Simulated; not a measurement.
# C2H7AlSi: single points with varied inputs

How do the results and run time of C2H7AlSi respond when the settings are drawn wide?

Computed with an electronic-structure code, Gaussian basis. Level: the settings change from run to run.

### Step 1. The geometry

An earlier PBE0-D4 in a triple-zeta def2 set relaxation fixed the geometry.

SMILES `C[CH]1[AlH][SiH2]1`, 11 atoms, charge 0, spin multiplicity 1.

Atoms are counted from 1 here; the program's logs count them from 0.

Bond lengths: C1–C2 1.514 Å, C1–H5 1.095 Å, C1–H6 1.093 Å, C1–H7 1.094 Å, C2–Al3 1.950 Å, C2–Si4 1.917 Å, C2–H8 1.113 Å, Al3–Si4 2.328 Å, Al3–H9 1.584 Å, Si4–H10 1.491 Å, Si4–H11 1.492 Å. Angles: C2–C1–H5 112.2°, C2–C1–H6 110.6°, C2–C1–H7 112.0°, H5–C1–H6 107.1°, H5–C1–H7 107.6°, H6–C1–H7 107.1°, C1–C2–Al3 139.8°, C1–C2–Si4 125.6°, C1–C2–H8 111.2°, Al3–C2–Si4 74.0°, Al3–C2–H8 94.4°, Si4–C2–H8 103.1°, C2–Al3–Si4 52.3°, C2–Al3–H9 142.8°, Si4–Al3–H9 164.9°, C2–Si4–Al3 53.6°, C2–Si4–H10 119.8°, C2–Si4–H11 110.5° and more.

### Step 2. wB97M-V/cc-pVTZ-DK

File in.yaml:

```yaml
crystal:
  periodic: [false, false, false]
  atoms:
    - {symbol: C, position_ang: [-0.880396, 1.268387, -0.090213]}
    - {symbol: C, position_ang: [-0.072554, 0.022589, -0.383983]}
    - {symbol: Al, position_ang: [1.782121, -0.527492, -0.630997]}
    - {symbol: Si, position_ang: [0.210900, -1.436004, 0.826789]}
    - {symbol: H, position_ang: [-1.947216, 1.051853, 0.029912]}
    - {symbol: H, position_ang: [-0.542016, 1.737067, 0.837207]}
    - {symbol: H, position_ang: [-0.782557, 2.016210, -0.883039]}
    - {symbol: H, position_ang: [-0.434700, -0.482752, -1.306910]}
    - {symbol: H, position_ang: [3.104139, -0.181327, -1.432379]}
    - {symbol: H, position_ang: [-0.732132, -2.591200, 0.829917]}
    - {symbol: H, position_ang: [0.359711, -0.934227, 2.224295]}
basis:
  gaussian: {orbitals: cc-pVTZ-DK}
hamiltonian: {xc: {name: wB97M-V}}
output: {forces: true}
```

Command:

```console
$ dft run in.yaml --threads 2 --pin off --events-out ev --progress --plain --max-ram 4352MiB
```

The program printed, shortened:

```text
Functional definition: wB97M-V
  name "wB97M-V"
  cite "Mardirossian & Head-Gordon, J. Chem. Phys. 144, 214110 (2016) doi:10.1063/1.4952647"
  cite "Becke, J. Chem. Phys. 107, 8554 (1997) doi:10.1063/1.475007"
  cite "Vydrov & Van Voorhis, J. Chem. Phys. 133, 244103 (2010) doi:10.1063/1.3521275"
  # Of w^i u^j: cxij and so on, Table III.
[...]
  gx(w, u) = 1 - cx + cx01*u + cx10*w
  gss(w, u) = css00 + css04*u^4 + css10*w + css20*w^2 + css43*w^4*u^3
  gos(w, u) = cos00 + cos10*w + (cos20 + cos21*u)*w^2 + (cos60 + cos61*u)*w^6
[...]
      + integral(e_c_pw_mod_opposite_spin*gos(b97_w_opposite, b97_u_opposite)) + vv10(b, c)
1305 factors; their error is unknown
340 factors; integrals over basis functions are off by at most 1.5e-5 eV
[...]
mean field -16688.68946826 eV, -613.2980259587 hartree, gradient 6.6e-5 eV, S^2 0.000000; 0 other end points of the search recorded, 0 dependent functions left out
[...]
reference -16688.68952731 eV, -613.2980281286 hartree; 23, 23 occupied and 203, 203 virtual orbitals, 1305 factors
Total energy: -16688.68952731 eV, -613.2980281286 hartree
Relativity: scalar
Atom 0 at    -0.880396     1.268387    -0.090213 Å, force    -0.138738     0.208466     0.045790 eV/Å
Atom 1 at    -0.072554     0.022589    -0.383983 Å, force     0.054010    -0.144956    -0.121120 eV/Å
Atom 2 at     1.782121    -0.527492    -0.630997 Å, force     0.126491     0.048990    -0.076308 eV/Å
Atom 3 at     0.210900    -1.436004     0.826789 Å, force    -0.031532    -0.103297     0.104651 eV/Å
Atom 4 at    -1.947216     1.051853     0.029912 Å, force     0.092527     0.019669    -0.009599 eV/Å
Atom 5 at    -0.542016     1.737067     0.837207 Å, force    -0.029337    -0.033309    -0.071705 eV/Å
Atom 6 at    -0.782557     2.016210    -0.883039 Å, force    -0.011089    -0.062157     0.075330 eV/Å
Atom 7 at    -0.434700    -0.482752    -1.306910 Å, force     0.022014     0.031439     0.067699 eV/Å
Atom 8 at     3.104139    -0.181327    -1.432379 Å, force    -0.132295    -0.045195     0.082772 eV/Å
Atom 9 at    -0.732132    -2.591200     0.829917 Å, force     0.070210     0.106056     0.002022 eV/Å
Atom 10 at     0.359711    -0.934227     2.224295 Å, force    -0.022259    -0.025704    -0.099533 eV/Å
Dipole moment:     0.105291     0.119078    -0.190845 e Å
```

It took 19 s on 2 threads of Arm Neoverse V1, shared host; peak memory 0.78 GiB.

Largest force 0.255 eV/Å, dipole 1.19 D.

### Step 3. PBEsol/cc-pVDZ

This run has atoms shaken by 0.03 Å, density fitting with cc-pVTZ-jkfit, D4 dispersion, high accuracy.

File in.yaml:

```yaml
crystal:
  periodic: [false, false, false]
  atoms:
    - {symbol: C, position_ang: [-0.861999, 1.276597, -0.061440]}
    - {symbol: C, position_ang: [-0.034899, 0.054907, -0.398588]}
    - {symbol: Al, position_ang: [1.789271, -0.564836, -0.599145]}
    - {symbol: Si, position_ang: [0.201610, -1.410728, 0.827450]}
    - {symbol: H, position_ang: [-1.966668, 1.114485, 0.013182]}
    - {symbol: H, position_ang: [-0.556450, 1.718788, 0.818929]}
    - {symbol: H, position_ang: [-0.776636, 2.009060, -0.904636]}
    - {symbol: H, position_ang: [-0.397545, -0.448767, -1.290533]}
    - {symbol: H, position_ang: [3.092672, -0.184732, -1.440033]}
    - {symbol: H, position_ang: [-0.759824, -2.587752, 0.816855]}
    - {symbol: H, position_ang: [0.397819, -0.917359, 2.278941]}
basis:
  gaussian: {orbitals: cc-pVDZ, fitting: {mean_field: cc-pVTZ-jkfit}}
hamiltonian: {xc: {name: PBEsol}, dispersion: d4}
accuracy: high
output: {forces: true}
```

The command is unchanged.

The program printed, shortened:

```text
Functional definition: PBEsol
  name "PBEsol"
  cite "Perdew et al., Phys. Rev. Lett. 100, 136406 (2008) doi:10.1103/PhysRevLett.100.136406"
  cite "Perdew, Burke & Ernzerhof, Phys. Rev. Lett. 77, 3865 (1996) doi:10.1103/PhysRevLett.77.3865"
  parent pbesol
[...]
610 factors; integrals over basis functions are off by at most 4.4e-2 eV
[...]
mean field -16611.81643605 eV, -610.4729941313 hartree, gradient 3.7e-8 eV, S^2 0.000000; 0 other end points of the search recorded, 0 dependent functions left out
[...]
reference -16611.81644034 eV, -610.4729942888 hartree; 23, 23 occupied and 76, 76 virtual orbitals, 610 factors
Total energy: -16611.89394430 eV, -610.4758425070 hartree
Atom 0 at    -0.861999     1.276597    -0.061440 Å, force    -1.115841    -0.844088    -3.275069 eV/Å
Atom 1 at    -0.034899     0.054907    -0.398588 Å, force    -0.311754     0.587956     1.465805 eV/Å
Atom 2 at     1.789271    -0.564836    -0.599145 Å, force     0.798439     0.173306    -0.389992 eV/Å
Atom 3 at     0.201610    -1.410728     0.827450 Å, force    -0.273167    -0.442958     0.849673 eV/Å
Atom 4 at    -1.966668     1.114485     0.013182 Å, force     0.155807    -0.352918     0.105275 eV/Å
Atom 5 at    -0.556450     1.718788     0.818929 Å, force     1.002165     1.419886     2.598850 eV/Å
Atom 6 at    -0.776636     2.009060    -0.904636 Å, force     0.117695     0.152541     0.309620 eV/Å
Atom 7 at    -0.397545    -0.448767    -1.290533 Å, force    -0.480327    -0.608390    -1.208455 eV/Å
Atom 8 at     3.092672    -0.184732    -1.440033 Å, force     0.171322    -0.016051    -0.074347 eV/Å
Atom 9 at    -0.759824    -2.587752     0.816855 Å, force     0.014159     0.028827     0.034602 eV/Å
Atom 10 at     0.397819    -0.917359     2.278941 Å, force    -0.078497    -0.098112    -0.415962 eV/Å
Dipole moment:     0.019228     0.124693    -0.154282 e Å
```

Wall time 4 s (2 threads of Arm Neoverse V1, shared host).

Largest force 3.561 eV/Å, dipole 0.96 D.

### Step 4. r2SCANh/aug-cc-pVTZ

Options: charge -1, multiplicity 2, coordinates scaled by 1.05, D3(BJ) with three-body dispersion.

File in.yaml:

```yaml
crystal:
  periodic: [false, false, false]
  atoms:
    - {symbol: C, position_ang: [-0.924415, 1.331807, -0.094723]}
    - {symbol: C, position_ang: [-0.076181, 0.023718, -0.403182]}
    - {symbol: Al, position_ang: [1.871227, -0.553867, -0.662547]}
    - {symbol: Si, position_ang: [0.221445, -1.507804, 0.868128]}
    - {symbol: H, position_ang: [-2.044577, 1.104446, 0.031408]}
    - {symbol: H, position_ang: [-0.569117, 1.823920, 0.879067]}
    - {symbol: H, position_ang: [-0.821685, 2.117020, -0.927191]}
    - {symbol: H, position_ang: [-0.456435, -0.506889, -1.372256]}
    - {symbol: H, position_ang: [3.259346, -0.190393, -1.503998]}
    - {symbol: H, position_ang: [-0.768738, -2.720760, 0.871413]}
    - {symbol: H, position_ang: [0.377696, -0.980938, 2.335509]}
basis:
  gaussian: {orbitals: aug-cc-pVTZ}
total_charge: -1
magnetization: {spin_polarized: true, initial_magnetization: 1}
hamiltonian: {xc: {name: r2SCANh}, dispersion: d3bjatm}
output: {forces: true}
```

Launched as before.

The program printed, shortened:

```text
Functional definition: r2SCANh
  name "r2SCANh"
  cite "Bursch, Neugebauer, Ehlert & Grimme, J. Chem. Phys. 156, 134105 (2022) doi:10.1063/5.0086040"
  cite "Furness, Kaplan, Ning, Perdew & Sun, J. Phys. Chem. Lett. 11, 8208 (2020) doi:10.1021/acs.jpclett.0c02405"
  cite "Furness, Kaplan, Ning, Perdew & Sun, J. Phys. Chem. Lett. 11, 9248 (2020) doi:10.1021/acs.jpclett.0c03077"
  parent r2scan
[...]
1528 factors; their error is unknown
[...]
mean field -16659.36109801 eV, -612.2202282315 hartree, gradient 6.5e-5 eV, S^2 0.768899; 4 other end points of the search recorded, 0 dependent functions left out
[...]
reference -16659.36119542 eV, -612.2202318112 hartree; 24, 23 occupied and 329, 330 virtual orbitals, 1528 factors
Total energy: -16659.43000140 eV, -612.2227603841 hartree
Atom 0 at    -0.924415     1.331807    -0.094723 Å, force     0.125692    -0.056583     0.157474 eV/Å
Atom 1 at    -0.076181     0.023718    -0.403182 Å, force    -0.930103    -0.514721    -0.842077 eV/Å
Atom 2 at     1.871227    -0.553867    -0.662547 Å, force    -0.101422     0.152349     0.284096 eV/Å
Atom 3 at     0.221445    -1.507804     0.868128 Å, force     0.510624     0.853332    -0.453063 eV/Å
Atom 4 at    -2.044577     1.104446     0.031408 Å, force     1.463050     0.300244    -0.172399 eV/Å
Atom 5 at    -0.569117     1.823920     0.879067 Å, force    -0.437955    -0.682704    -1.343986 eV/Å
Atom 6 at    -0.821685     2.117020    -0.927191 Å, force    -0.117464    -1.078101     1.104227 eV/Å
Atom 7 at    -0.456435    -0.506889    -1.372256 Å, force     0.176520     0.924181     1.563164 eV/Å
Atom 8 at     3.259346    -0.190393    -1.503998 Å, force    -0.621306    -0.195298     0.378578 eV/Å
Atom 9 at    -0.768738    -2.720760     0.871413 Å, force     0.357952     0.704478     0.149493 eV/Å
Atom 10 at     0.377696    -0.980938     2.335509 Å, force    -0.425587    -0.407176    -0.825507 eV/Å
Dipole moment:    -0.917395     0.280760     0.127852 e Å
```

It took 81 s on 2 threads of Arm Neoverse V1, shared host; peak memory 1.4 GiB.

Largest force 1.824 eV/Å, ⟨S²⟩ 0.769.

### Step 5. B2GP-PLYP/aug-cc-pVTZ

Options: atoms shaken by 0.03 Å.

File in.yaml:

```yaml
crystal:
  periodic: [false, false, false]
  atoms:
    - {symbol: C, position_ang: [-0.848688, 1.299957, -0.074241]}
    - {symbol: C, position_ang: [-0.005981, 0.037317, -0.344965]}
    - {symbol: Al, position_ang: [1.756328, -0.457487, -0.662003]}
    - {symbol: Si, position_ang: [0.251346, -1.458265, 0.805715]}
    - {symbol: H, position_ang: [-1.963541, 1.032790, 0.052518]}
    - {symbol: H, position_ang: [-0.540189, 1.724732, 0.806742]}
    - {symbol: H, position_ang: [-0.796652, 2.029957, -0.861838]}
    - {symbol: H, position_ang: [-0.392982, -0.527536, -1.319757]}
    - {symbol: H, position_ang: [3.084731, -0.198185, -1.432309]}
    - {symbol: H, position_ang: [-0.704056, -2.574679, 0.814337]}
    - {symbol: H, position_ang: [0.285369, -0.885588, 2.212457]}
basis:
  gaussian: {orbitals: aug-cc-pVTZ}
hamiltonian: {xc: {name: B2GP-PLYP}}
output: {forces: true}
```

Same command.

The program printed, shortened:

```text
Functional definition: B2GP-PLYP
  name "B2GP-PLYP"
  cite "Karton, Tarnopolsky, Lamère, Schatz & Martin, J. Phys. Chem. A 112, 12868 (2008) doi:10.1021/jp801805p"
  cite "Becke, Phys. Rev. A 38, 3098 (1988) doi:10.1103/PhysRevA.38.3098"
  cite "Lee, Yang & Parr, Phys. Rev. B 37, 785 (1988) doi:10.1103/PhysRevB.37.785"
[...]
1983 factors; integrals over basis functions are off by at most 1.6e-3 eV
[...]
mean field -16644.31193515 eV, -611.6671816969 hartree, gradient 1.8e-6 eV, S^2 0.000000; 0 other end points of the search recorded, 0 dependent functions left out
12 core orbitals not correlated: weight in the atoms' cores, before any rotation towards them, 1.000 or more for the frozen orbitals, at most 0.000 for the correlated occupied ones
reference -16644.31210411 eV, -611.6671879061 hartree; 11, 11 occupied and 330, 330 virtual orbitals, 1983 factors
[...]
Atom 1 at    -0.005981     0.037317    -0.344965 Å, force    -2.296282     0.347999    -1.644303 eV/Å
Atom 2 at     1.756328    -0.457487    -0.662003 Å, force     1.206318    -0.593519    -0.086873 eV/Å
Atom 3 at     0.251346    -1.458265     0.805715 Å, force     0.159917     0.325933     1.015452 eV/Å
Atom 4 at    -1.963541     1.032790     0.052518 Å, force     1.636778     0.406113    -0.164465 eV/Å
Atom 5 at    -0.540189     1.724732     0.806742 Å, force     0.728173     1.111255     2.101747 eV/Å
Atom 6 at    -0.796652     2.029957    -0.861838 Å, force     0.161100     0.250871    -0.350853 eV/Å
Atom 7 at    -0.392982    -0.527536    -1.319757 Å, force     0.619865     0.915869     1.317531 eV/Å
Atom 8 at     3.084731    -0.198185    -1.432309 Å, force     0.182813     0.108852    -0.146576 eV/Å
Atom 9 at    -0.704056    -2.574679     0.814337 Å, force    -0.212203    -0.167768    -0.096333 eV/Å
Atom 10 at     0.285369    -0.885588     2.212457 Å, force     0.132034    -0.330861    -0.405606 eV/Å
Dipole moment:     0.102321     0.182914    -0.246165 e Å
```

It took 65 s on 2 threads of Arm Neoverse V1, shared host; peak memory 1.6 GiB.

Largest force 3.659 eV/Å, dipole 1.55 D.

### Step 6. rPW86-PBE/def2-mTZVP

Options: multiplicity 3, coordinates scaled by 1.05, finite nuclei, rVV10 dispersion.

File in.yaml:

```yaml
crystal:
  periodic: [false, false, false]
  atoms:
    - {symbol: C, position_ang: [-0.924415, 1.331807, -0.094723]}
    - {symbol: C, position_ang: [-0.076181, 0.023718, -0.403182]}
    - {symbol: Al, position_ang: [1.871227, -0.553867, -0.662547]}
    - {symbol: Si, position_ang: [0.221445, -1.507804, 0.868128]}
    - {symbol: H, position_ang: [-2.044577, 1.104446, 0.031408]}
    - {symbol: H, position_ang: [-0.569117, 1.823920, 0.879067]}
    - {symbol: H, position_ang: [-0.821685, 2.117020, -0.927191]}
    - {symbol: H, position_ang: [-0.456435, -0.506889, -1.372256]}
    - {symbol: H, position_ang: [3.259346, -0.190393, -1.503998]}
    - {symbol: H, position_ang: [-0.768738, -2.720760, 0.871413]}
    - {symbol: H, position_ang: [0.377696, -0.980938, 2.335509]}
basis:
  gaussian: {orbitals: def2-mTZVP, nuclear_model: gaussian}
magnetization: {spin_polarized: true, initial_magnetization: 2}
hamiltonian: {xc: {name: rPW86-PBE}, dispersion: rvv10}
output: {forces: true}
```

Launched as before.

The program printed, shortened:

```text
Functional definition: rPW86-PBE+rVV10
  name "rPW86-PBE+rVV10"
  cite "Murray, Lee & Langreth, J. Chem. Theory Comput. 5, 2754 (2009) doi:10.1021/ct900365q"
  cite "Perdew, Burke & Ernzerhof, Phys. Rev. Lett. 77, 3865 (1996) doi:10.1103/PhysRevLett.77.3865"
  cite "Vydrov & Van Voorhis, J. Chem. Phys. 133, 244103 (2010) doi:10.1063/1.3521275"
  cite "Sabatini, Gorni & de Gironcoli, Phys. Rev. B 87, 041108(R) (2013) doi:10.1103/PhysRevB.87.041108"
  parent "pbe"
[...]
1121 factors; their error is unknown
[...]
mean field -16674.94064519 eV, -612.7927660299 hartree, gradient 4.1e-5 eV, S^2 2.005822; 6 other end points of the search recorded, 0 dependent functions left out
[...]
reference -16674.94078364 eV, -612.7927711178 hartree; 24, 22 occupied and 79, 81 virtual orbitals, 1121 factors
Total energy: -16674.94078364 eV, -612.7927711178 hartree
[...]
Atom 1 at    -0.076181     0.023718    -0.403182 Å, force    -2.051087    -1.936950    -0.649841 eV/Å
Atom 2 at     1.871227    -0.553867    -0.662547 Å, force     1.346903     0.851644    -0.812883 eV/Å
Atom 3 at     0.221445    -1.507804     0.868128 Å, force    -1.303400     1.617310     0.505260 eV/Å
Atom 4 at    -2.044577     1.104446     0.031408 Å, force     1.458460     0.003194    -0.197708 eV/Å
Atom 5 at    -0.569117     1.823920     0.879067 Å, force    -0.436349    -0.546787    -1.161127 eV/Å
Atom 6 at    -0.821685     2.117020    -0.927191 Å, force    -0.040895    -1.054702     0.991688 eV/Å
Atom 7 at    -0.456435    -0.506889    -1.372256 Å, force     0.306438     0.952701     1.436364 eV/Å
Atom 8 at     3.259346    -0.190393    -1.503998 Å, force    -0.675091    -0.363038     0.545093 eV/Å
Atom 9 at    -0.768738    -2.720760     0.871413 Å, force     0.837889     0.457383    -0.200073 eV/Å
Atom 10 at     0.377696    -0.980938     2.335509 Å, force    -0.136327    -0.486395    -0.878184 eV/Å
Dipole moment:    -0.403706    -0.061346     0.118037 e Å
```

Wall time 19 s (2 threads of Arm Neoverse V1, shared host); peak memory 0.31 GiB.

Largest force 2.895 eV/Å, dipole 2.04 D, ⟨S²⟩ 2.006.

### Step 7. B3LYP/def2-mTZVP

Options: D3(BJ) dispersion, high accuracy.

File in.yaml:

```yaml
crystal:
  periodic: [false, false, false]
  atoms:
    - {symbol: C, position_ang: [-0.880396, 1.268387, -0.090213]}
    - {symbol: C, position_ang: [-0.072554, 0.022589, -0.383983]}
    - {symbol: Al, position_ang: [1.782121, -0.527492, -0.630997]}
    - {symbol: Si, position_ang: [0.210900, -1.436004, 0.826789]}
    - {symbol: H, position_ang: [-1.947216, 1.051853, 0.029912]}
    - {symbol: H, position_ang: [-0.542016, 1.737067, 0.837207]}
    - {symbol: H, position_ang: [-0.782557, 2.016210, -0.883039]}
    - {symbol: H, position_ang: [-0.434700, -0.482752, -1.306910]}
    - {symbol: H, position_ang: [3.104139, -0.181327, -1.432379]}
    - {symbol: H, position_ang: [-0.732132, -2.591200, 0.829917]}
    - {symbol: H, position_ang: [0.359711, -0.934227, 2.224295]}
basis:
  gaussian: {orbitals: def2-mTZVP}
hamiltonian: {xc: {name: B3LYP}, dispersion: d3bj}
accuracy: high
output: {forces: true}
```

The command is unchanged.

The program printed, shortened:

```text
Functional definition: B3LYP
  name "B3LYP"
  cite "Stephens, Devlin, Chabalowski & Frisch, J. Phys. Chem. 98, 11623 (1994) doi:10.1021/j100096a001"
  cite "Becke, Phys. Rev. A 38, 3098 (1988) doi:10.1103/PhysRevA.38.3098"
  cite "Lee, Yang & Parr, Phys. Rev. B 37, 785 (1988) doi:10.1103/PhysRevB.37.785"
  cite "Vosko, Wilk & Nusair, Can. J. Phys. 58, 1200 (1980) doi:10.1139/p80-159"
[...]
2187 factors; integrals over basis functions are off by at most 4.0e-9 eV
[...]
mean field -16662.79978368 eV, -612.3465975990 hartree, gradient 3.3e-8 eV, S^2 0.000000; 0 other end points of the search recorded, 0 dependent functions left out
[...]
reference -16662.79983208 eV, -612.3465993774 hartree; 23, 23 occupied and 80, 80 virtual orbitals, 2187 factors
Total energy: -16663.22285824 eV, -612.3621453023 hartree
Atom 0 at    -0.880396     1.268387    -0.090213 Å, force    -0.051554     0.118534     0.036364 eV/Å
Atom 1 at    -0.072554     0.022589    -0.383983 Å, force    -0.004817    -0.091154    -0.194973 eV/Å
Atom 2 at     1.782121    -0.527492    -0.630997 Å, force     0.246750     0.095335    -0.085619 eV/Å
Atom 3 at     0.210900    -1.436004     0.826789 Å, force    -0.116763    -0.162849     0.251131 eV/Å
Atom 4 at    -1.947216     1.051853     0.029912 Å, force     0.013412     0.005962     0.002443 eV/Å
Atom 5 at    -0.542016     1.737067     0.837207 Å, force    -0.009940    -0.003530    -0.022899 eV/Å
Atom 6 at    -0.782557     2.016210    -0.883039 Å, force    -0.001254    -0.011751     0.017554 eV/Å
Atom 7 at    -0.434700    -0.482752    -1.306910 Å, force    -0.086244     0.066670     0.017890 eV/Å
Atom 8 at     3.104139    -0.181327    -1.432379 Å, force    -0.007049    -0.012972     0.004912 eV/Å
Atom 9 at    -0.732132    -2.591200     0.829917 Å, force     0.028552     0.019156     0.004558 eV/Å
Atom 10 at     0.359711    -0.934227     2.224295 Å, force    -0.011094    -0.023401    -0.031362 eV/Å
Dipole moment:     0.096707     0.107810    -0.184695 e Å
```

Wall time 8 s (2 threads of Arm Neoverse V1, shared host); peak memory 0.4 GiB.

Largest force 0.321 eV/Å, dipole 1.13 D.

### Step 8. BLYP/STO-3G

Set apart from the defaults: charge +1, multiplicity 2, D3(BJ) dispersion.

Edit in.yaml of step 7 so:

```diff
@@ -15,5 +15,5 @@
 basis:
-  gaussian: {orbitals: def2-mTZVP}
-hamiltonian: {xc: {name: B3LYP}, dispersion: d3bj}
-accuracy: high
-output: {forces: true}
+  gaussian: {orbitals: STO-3G}
+total_charge: 1
+magnetization: {spin_polarized: true, initial_magnetization: 1}
+hamiltonian: {xc: {name: BLYP}, dispersion: d3bj}
```

Same command.

The program printed:

```text
Functional definition: BLYP
  name "BLYP"
  cite "Becke, Phys. Rev. A 38, 3098 (1988) doi:10.1103/PhysRevA.38.3098"
  cite "Lee, Yang & Parr, Phys. Rev. B 37, 785 (1988) doi:10.1103/PhysRevB.37.785"
  parameter beta = 0.0042
  parameter a = 0.04918
  parameter b = 0.132
  parameter c = 0.2533
  parameter d = 0.349
  exchange = b88_x(beta = beta)
  correlation = lyp_c(a = a, b = b, c = c, d = d)
424 factors; integrals over basis functions are off by at most 4.4e-5 eV
mean field evaluation 1: about -16447.8242 eV, gradient 3.2e1 eV
mean field evaluation 2: about -16413.2386 eV, gradient 7.7e1 eV
mean field evaluation 4: about -16455.4026 eV, gradient 3.6e0 eV
mean field evaluation 8: about -16455.4130 eV, gradient 1.3e-1 eV
mean field evaluation 16: about -16455.4132 eV, gradient 3.9e-5 eV
mean field -16455.41319147 eV, -604.7252809068 hartree, gradient 3.9e-5 eV, S^2 0.751868; 1 other end points of the search recorded, 0 dependent functions left out
reference -16455.41347163 eV, -604.7252912026 hartree; 23, 22 occupied and 12, 13 virtual orbitals, 424 factors
Total energy: -16455.92402235 eV, -604.7440535956 hartree
```

Wall time 1.2 s (2 threads of Arm Neoverse V1, shared host).

⟨S²⟩ 0.752.

[end of part 1 of 2]
